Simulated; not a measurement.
# CuSiO3 (Pmma): local probes and further properties

Aim: for CuSiO3 (Pmma) in the cell below, make these runs: field gradients and densities at the nuclei; the cell as listed in the source, atoms relaxed.

Computed with an electronic-structure code (DFT r²SCAN, scalar-relativistic, plane waves, PAW, unless a step's input says otherwise).

The runs add the D3(BJ) dispersion term to the functional named.

**1. The starting structure**

Symmetry: Pmma, No. 51, orthorhombic system. The conventional cell has a = 8.598 Å, b = 2.829 Å, c = 4.624 Å, α = 90.00°, β = 90.00°, γ = 90.00°. Around Si (site symmetry mm2) lie 4 O at 1.61 to 1.66 Å. Cu (site symmetry 2/m) has 4 O at 1.91 Å as nearest neighbours. Around O (site symmetry m) lie 1 Si at 1.61 Å and 2 Cu at 1.91 Å. O (site symmetry mm2) has 2 Si at 1.66 Å as nearest neighbours.

As a file:

```
CELL_PARAMETERS angstrom
8.59782 0.00000 0.00000
0.00000 2.82864 0.00000
0.00000 0.00000 4.62422
ATOMIC_POSITIONS crystal
Si 0.75000 0.50000 0.91051
Si 0.25000 0.50000 0.08949
Cu 0.50000 0.00000 0.50000
Cu 0.00000 0.00000 0.50000
O 0.59417 0.50000 0.71563
O 0.40583 0.50000 0.28437
O 0.90583 0.50000 0.71563
O 0.09417 0.50000 0.28437
O 0.25000 0.00000 0.90110
O 0.75000 0.00000 0.09890
```

This cell comes from an earlier session at r²SCAN: 11.246 Å³/atom at -0.02 GPa, on a 4×8×4 mesh. The large moments point both ways and cancel.

**2. Field gradients and densities at the nuclei**

input.yaml

```yaml
crystal:
  lattice:
    - [8.5978223333, 0.0, 9.89e-08]
    - [0.0, 2.8286377375, 0.0]
    - [5.32e-08, 0.0, 4.6242177434]
  atoms:
    - { symbol: Si, position: [0.7499999944, 0.5, 0.9105110191] }
    - { symbol: Si, position: [0.2500000056, 0.5, 0.0894889809] }
    - { symbol: Cu, position: [0.5, 0.0, 0.5], spin: 0.78 }
    - { symbol: Cu, position: [0.0, 0.0, 0.5], spin: -0.78 }
    - { symbol: O, position: [0.5941675684, 0.5, 0.7156325626] }
    - { symbol: O, position: [0.4058324316, 0.5, 0.2843674374] }
    - { symbol: O, position: [0.9058324259, 0.5, 0.7156325635] }
    - { symbol: O, position: [0.0941675741, 0.5, 0.2843674365] }
    - { symbol: O, position: [0.2500000081, 0.0, 0.9011033181] }
    - { symbol: O, position: [0.7499999919, 0.0, 0.0988966819] }
basis:
  ecutwfc: 500
  ecutrho_ratio: 4
kpoints:
  mp_grid: { grid: [4, 8, 4] }
hamiltonian:
  xc: r2scan
  dispersion: d3bj
scf:
  occupations: { method: gaussian, width: 0.05 }
output:
  forces: true
  stress: true
  eigenvalues: true
  populations: true
  efg:
    contact_densities: true
    quadrupole_moments_barn: { Cu: -0.22, O: -0.02558 }
magnetization:
  spin_polarized: true
checkpoint:
  read: start.run
  write: ck
  compress: false
  write_wavefunctions: false
  write_every: 100000
```

start.run is the folder with the converged state of an earlier run on this cell.

On the command line:

```bash
$ dft run input.yaml --threads 4 --pin off --max-ram 10240MiB --backend cpu --events-out ev --progress --plain --runs-dir out
```

Log:

```text
Warning: the engine holds no damping parameters fitted to this dispersion correction and functional, so the run takes those fitted to r2scan beside the three-body term, which d3bj leaves out (hamiltonian.dispersion, under Limitations)
Warning: RAYON_NUM_THREADS=4 ignored (pool sized by the plan → 4); use --threads N
Engine: dft, aarch64-unknown-linux-gnu
Pseudopotentials: kind: paw
Pseudopotential: Si, paw, valence charge 4, recommended cutoff 500 eV (meta_gga), Si.paw
Pseudopotential: Cu, paw, valence charge 19, recommended cutoff 500 eV (meta_gga), Cu.paw
Pseudopotential: O, paw, valence charge 6, recommended cutoff 500 eV (meta_gga), O.paw
Functional definition: r2SCAN
  parameter k0 = 0.174
  parameter k1 = 0.065
  parameter a1 = 4.9479
  exchange = r2scan_x(k0 = k0, k1 = k1, a1 = a1)
  correlation = r2scan_c
Crystal: 10 atoms, lattice volume = 112.462 Å³
Basis set: ecut = 500 eV, 2861 PW (Γ), exchange–correlation on 256×96×144 points (64 copies of the dense FFT grid, shifted against one another)
Bands: 52, of which v1, the nominal top of the filled ones, is band 41 counted from 1 (40 counted from 0)
Symmetry: 4 space group operations
Space group: P2/m (ITA 10), of the structure as read, at distance tolerance 4.8e-5 Å
Magnetic group: BNS 51.296 (UNI 394), of the structure as read, at distance tolerance 4.8e-5 Å
k-points: 50 of 128
Non-local potential: Si, projectors of the file, l = 0: 2, l = 1: 2, l = 2: 2
Non-local potential: Cu, projectors of the file, l = 0: 3, l = 1: 2, l = 2: 3, l = 3: 1
Non-local potential: O, projectors of the file, l = 0: 2, l = 1: 2, l = 2: 1
PAW form: soft (Blöchl's): semilocal exchange-correlation on the pseudo side does not see the compensation charge
PAW frozen core: Si, regenerated for the run's functional (the file was generated under x = pbe(κ = 0.804, μ = 0.2195149727645171), c = pbe(β = 0.06672455060314922))
PAW frozen core: Cu, regenerated for the run's functional (the file was generated under x = pbe(κ = 0.804, μ = 0.2195149727645171), c = pbe(β = 0.06672455060314922))
PAW frozen core: O, regenerated for the run's functional (the file was generated under x = pbe(κ = 0.804, μ = 0.2195149727645171), c = pbe(β = 0.06672455060314922))
PAW one-centre angular grid: Si, 302 points (default); XC on 160 Gauss nodes
PAW one-centre angular grid: Cu, 590 points (default); XC on 160 Gauss nodes
PAW one-centre angular grid: O, 302 points (default); XC on 160 Gauss nodes
Initial density: read from a saved state, or passed on in memory by an earlier SCF of this step, an earlier step, the calling program or the single point that the run made first
Stability of the state it starts from, as read at its close in the collinear treatment: not read, because the mixer in use, unlike msr1, does not test its closes by its own steps (another_mixer); its run was given moments
Starting moments: Σ|m| = 1.56 μB on 2 of 10 sites; this step starts from the density that it was given
Initial wavefunctions: pseudopotential atomic-orbital guess
Functional: x = r2scan, c = r2scan; τ floored in thin density (d = 2e-4 eV/Å³)
iter 1 solved again at ethr=3.10e-7 eV; its pass at ethr=3.10e-3 eV (dr2=2.54e-4 eV) is discarded
SCF iter   1: F=—  HF=-17958.073639 eV  |F-HF|=—  |Δ(HF+E_count)|=         —  Δρ=4.25e-7 (↑4.25e-7 ↓4.18e-7)  dr2=4.68e-10  dr2_τ=9.94e-12  dr2_m=1.40e-11  M=0.000 μB ∫|m|=2.191 μB  β_m=0.30  ethr=3.10e-7  ⟨swp⟩=3.1  Hψ=35515  notcnv=0
eigensolver tolerance schedule: the retry pair's looser diagonalisation over-reported the residual by 542758.30 of it (diagonalisation noise at an unbounded share of the residual, at the tolerance the schedule requests for it); recorded, not acted on — ethr = c·dr2/N_el stays at c = 1.0e-1
preconditioner: auto → Resta (q_TF=auto, 2.588 Å⁻¹)  ε∞=4.6  [insulator: Δε(μ)=1.655 eV  Ē_g=15.034 eV  σ=0.050 eV  W_gap=1.00  n_scr=26 (ndim 8)  ℏωp=28.4 eV  f_vac=0.088  D(μ)=0.00/eV (n_scr^D=0)  ε∞_Penn≈4.6]
spin=Collinear: Resta preconditioning applied to the charge; magnetization (m = ρ↑ − ρ↓) channel mixes plain (no charge-response kernel on spin).
SCF iter   2: F=—  HF=-17958.073638 eV  |F-HF|=—  |Δ(HF+E_count)|=   5.01e-7  Δρ=2.82e-7 (↑2.81e-7 ↓2.82e-7)  dr2=2.27e-10  dr2_τ=1.08e-11  dr2_m=4.89e-12  M=0.000 μB ∫|m|=2.191 μB  β_m=0.30  ethr=1.00e-12  ⟨swp⟩=7.7  Hψ=20833  notcnv=0  κ⁻¹=1.0e0(r=1)
SCF iter   3: F=-17958.073638 eV  HF=-17958.073638 eV  |F-HF|=4.00e-11  |Δ(HF+E_count)|=  3.64e-11  Δρ=1.57e-7 (↑1.57e-7 ↓1.55e-7)  dr2=7.17e-11  dr2_τ=1.85e-12  dr2_m=1.24e-12  M=0.000 μB ∫|m|=2.191 μB  ethr=1.00e-12  ⟨swp⟩=1.0  Hψ=10800  notcnv=0
SCF 1 converged in 3 iterations: F = -17958.073638 eV  dr2 = 7.17e-11
this state was not tested for a lower state beside it, because the mixer in use, unlike msr1, does not test its closes by its own steps (another_mixer; see scf.mixing.algorithm and scf.lower_state_search)
SCF converged after 3 iterations
Magnetization: 0.0000 μB (41.0000 up, 41.0000 down)
Absolute magnetization: 2.1635 μB (∫|ρ↑−ρ↓|, with the PAW one-centre terms)
Spin contamination: 0.9991 ħ² per cell (⟨S²⟩ above its minimum at these occupations)
Per-site moments (μB) at R_I (Å): [(-2.982573600841594e-9, 0.6660574128536405), (-2.9825736305804643e-9, 0.6660574128536403), (0.713334258379905, 0.788088829424204), (-0.7133342105504555, 0.7880888308663789), (0.11617769930058006, 0.6660574128536405), (0.11617769930058001, 0.6660574128536403), (-0.11617768982488114, 0.6660574138879445), (-0.11617768982488111, 0.6660574138879445), (8.768202012867596e-9, 0.685194207677397), (8.768201965452839e-9, 0.6851942076773972)]
Free energy (F): -17958.073638 eV
Harris-Foulkes:  -17958.073638 eV  (|F-HF|=4.00e-11)
Internal energy: -17958.073638 eV  (E = F + TS)
E sigma→0 (E₀):  -17958.073638 eV
Fermi energy:    7.900087 eV
--- Per-component energies (eV) ---
  E_band       = -1202.373460
  E_kinetic    = 1752.937962
  E_local      = -14088.282550  (includes V_loc(G=0)·N_el)
  E_nonlocal   = 1117.805717
  E_hartree    = 6066.171484
  E_xc         = -712.641859
  E_vxc        = -985.761634  (∫ρ·V_xc dr)
  E_paw        = -5350.310264  (= ΣΔE_a)
  E_vpaw       = -1194.670721  (= ΣTr[D̂ρ^β])
  E_aug_tail   = 0.006565  (compensation charges beyond the density's cutoff)
  E_vtau       = 63.247779  (kinetic-family band-sum trace: ∫τ·v_τ [+ j·A + Jᵃ·Aᵃ] dr)
  E_ewald      = -6741.880201
  E_disp       = -0.933765  (pairwise vdW)
  E_core_change = -0.946727  (= ΣΔE_core)
  E_smearing   = -0.000000  (= −TS)
  E_closure    = -0.000000  (closes the sum)
  Σ components = -17958.073638   (vs F -17958.073638, Δ=0.00e0)
--- Forces (eV/Å), atoms counted from 1 ---
  atom   1  Si    -0.00000017     0.00000000     0.00957585
  atom   2  Si     0.00000017     0.00000000    -0.00957585
  atom   3  Cu     0.00000000     0.00000000     0.00000000
  atom   4  Cu     0.00000000     0.00000000     0.00000000
  atom   5  O      0.00212852     0.00000000    -0.00498310
  atom   6  O     -0.00212852    -0.00000000     0.00498310
  atom   7  O     -0.00212827     0.00000000    -0.00498318
  atom   8  O      0.00212827    -0.00000000     0.00498318
  atom   9  O     -0.00000006     0.00000000     0.00411906
  atom  10  O      0.00000006    -0.00000000    -0.00411906
  max |Σ_I F_I| component: 0.00e0 eV/Å
--- Stress (GPa, compression-positive) ---
       -0.026175       0.000000      -0.000000
        0.000000      -0.021763       0.000000
       -0.000000       0.000000      -0.011414
  P = ⅓ Tr σ = -0.0198 GPa (-0.198 kbar)
--- PAW observables at the nuclei: V_zz in 10²¹ V/m², potentials from the cell's mean, atoms counted from 1 ---
  atom   1  Si V_zz =    -2.040542   η = 0.8079   by run symmetry: allowed
            electrostatic potential = -1357.087001 V   contact ρ = 12781.018496 e/Å³   contact ρ_s (e/Å³): all electrons -0.000000, valence -0.000000
  atom   2  Si V_zz =    -2.040542   η = 0.8079   by run symmetry: allowed
            electrostatic potential = -1357.087001 V   contact ρ = 12781.018496 e/Å³   contact ρ_s (e/Å³): all electrons -0.000000, valence -0.000000
  atom   3  Cu V_zz =   -10.008379   η = 0.0051   by run symmetry: allowed   C_q = +53.2403 MHz
            electrostatic potential = -3753.844064 V   contact ρ = 147411.315281 e/Å³   contact ρ_s (e/Å³): all electrons -1.995272, valence +0.480836
  atom   4  Cu V_zz =   -10.008377   η = 0.0051   by run symmetry: allowed   C_q = +53.2403 MHz
            electrostatic potential = -3753.844066 V   contact ρ = 147411.315281 e/Å³   contact ρ_s (e/Å³): all electrons +1.995273, valence -0.480835
  atom   5  O  V_zz =    -7.139166   η = 0.6634   by run symmetry: allowed   C_q = +4.4157 MHz
            electrostatic potential = -622.308728 V   contact ρ = 2149.964480 e/Å³   contact ρ_s (e/Å³): all electrons +1.350933, valence +1.551227
  atom   6  O  V_zz =    -7.139166   η = 0.6634   by run symmetry: allowed   C_q = +4.4157 MHz
            electrostatic potential = -622.308728 V   contact ρ = 2149.964480 e/Å³   contact ρ_s (e/Å³): all electrons +1.350933, valence +1.551227
  atom   7  O  V_zz =    -7.139166   η = 0.6634   by run symmetry: allowed   C_q = +4.4157 MHz
            electrostatic potential = -622.308727 V   contact ρ = 2149.964480 e/Å³   contact ρ_s (e/Å³): all electrons -1.350933, valence -1.551227
  atom   8  O  V_zz =    -7.139166   η = 0.6634   by run symmetry: allowed   C_q = +4.4157 MHz
            electrostatic potential = -622.308727 V   contact ρ = 2149.964480 e/Å³   contact ρ_s (e/Å³): all electrons -1.350933, valence -1.551227
  atom   9  O  V_zz =    +8.554760   η = 0.7266   by run symmetry: allowed   C_q = -5.2913 MHz
            electrostatic potential = -621.590396 V   contact ρ = 2149.956334 e/Å³   contact ρ_s (e/Å³): all electrons +0.000000, valence +0.000000
  atom  10  O  V_zz =    +8.554760   η = 0.7266   by run symmetry: allowed   C_q = -5.2913 MHz
            electrostatic potential = -621.590396 V   contact ρ = 2149.956334 e/Å³   contact ρ_s (e/Å³): all electrons +0.000000, valence +0.000000
--- Band table (eV; the first three rows and the last of 100) ---
  k-point 0 ↑: bands = ["-109.7192", "-108.3519", "-65.9822", "-65.9470", "-64.6058", "-64.2365", "-64.2083", "-64.1729", "-14.9661", "-14.7734", "-13.1261", "-12.8817", "-12.6400", "-12.3491", "-1.6640", "-0.4719", "0.2922", "0.8914", "1.0166", "1.3799", "1.4297", "2.0860", "2.2628", "2.2724", "2.5382", "2.9445", "3.8272", "4.0265", "4.1315", "4.2529", "4.3882", "4.5198", "4.6415", "4.6761", "4.7889", "5.2597", "5.4097", "5.6726", "6.0066", "6.4139", "7.0649", "9.2139", "10.8344", "12.4457", "14.0810", "14.2709", "14.3487", "15.8645", "16.4703", "17.7051", "19.5737", "19.5923"]
  k-point 1 ↑: bands = ["-109.7192", "-108.3519", "-65.9822", "-65.9470", "-64.6058", "-64.2365", "-64.2083", "-64.1729", "-14.9026", "-14.7650", "-13.1175", "-12.9121", "-12.6737", "-12.3982", "-1.5962", "-0.6217", "0.1690", "0.8799", "1.0401", "1.3665", "1.4274", "1.8606", "2.4430", "2.5532", "2.9296", "3.0837", "3.4510", "3.7048", "3.8297", "4.2546", "4.3844", "4.5801", "4.6967", "4.7901", "4.7944", "5.3125", "5.4088", "5.7654", "6.0197", "6.5558", "7.0455", "9.2001", "11.6098", "12.7936", "14.2796", "14.3283", "14.3969", "15.9239", "16.0516", "17.7362", "17.7618", "18.4430"]
  k-point 2 ↑: bands = ["-109.7192", "-108.3519", "-65.9822", "-65.9470", "-64.6058", "-64.2365", "-64.2083", "-64.1729", "-14.8051", "-14.7860", "-13.1459", "-12.8946", "-12.7148", "-12.4549", "-1.5192", "-0.7476", "0.0018", "0.8704", "1.0623", "1.3070", "1.4245", "2.0811", "2.6783", "2.9150", "2.9917", "3.0452", "3.0483", "3.2817", "3.7973", "4.2550", "4.3896", "4.5794", "4.7227", "4.7875", "4.9824", "5.2498", "5.4074", "5.8312", "6.0403", "6.7127", "7.0261", "9.1863", "12.9777", "13.2148", "13.7076", "14.5673", "14.5723", "15.4400", "16.2197", "16.8666", "17.2690", "17.7958"]
  k-point 49 ↓: bands = ["-109.7182", "-108.3509", "-65.9993", "-65.9449", "-64.6046", "-64.2557", "-64.2062", "-64.1715", "-13.5936", "-13.5936", "-12.9725", "-12.9572", "-12.2939", "-12.2539", "-2.6275", "-2.6079", "0.0956", "0.2179", "0.5862", "0.6766", "0.9175", "1.4367", "1.4905", "1.5094", "2.6921", "2.9893", "3.2277", "3.2827", "3.9442", "4.0140", "4.6465", "4.7812", "4.7825", "4.7870", "5.0011", "5.2609", "5.5199", "5.9086", "6.1340", "6.2040", "6.3042", "8.7922", "14.8777", "14.9129", "15.1348", "15.1915", "15.8929", "15.9131", "16.8159", "16.8450", "17.6009", "17.7123"]
--- Löwdin populations: 10 sites ---
  site symbol       q [e]    m [muB]
     0     Si      2.2459    -0.0000
     1     Si      2.2459    -0.0000
     2     Cu     17.7417     0.6358
     3     Cu     17.7417    -0.6358
     4      O      6.9270     0.1636
     5      O      6.9270     0.1636
     6      O      6.9270    -0.1636
     7      O      6.9270    -0.1636
     8      O      6.8163     0.0000
     9      O      6.8163     0.0000
  spilling = 0.008342 (of n_electrons = 82.000000)
```

It took 23 s on 4 threads of Arm Neoverse V1, shared host; peak memory 1.1 GiB.

This gives: volume 11.246 Å³/atom, pressure -0.02 GPa, gap on the mesh 1.66 eV, moments in the atoms' spheres Cu 0.71, -0.71; O 0.12, -0.12 μB.

```tsv
site	Vzz (10²¹ V/m²)	η	isotope	CQ (MHz)
Si1	-2.041	0.81	-	-
Si2	-2.041	0.81	-	-
Cu3	-10.008	0.01	63Cu	53.24
Cu4	-10.008	0.01	63Cu	53.24
O5	-7.139	0.66	17O	4.42
O6	-7.139	0.66	17O	4.42
O7	-7.139	0.66	17O	4.42
O8	-7.139	0.66	17O	4.42
O9	8.555	0.73	17O	-5.29
O10	8.555	0.73	17O	-5.29
```

[end of part 1 of 2]
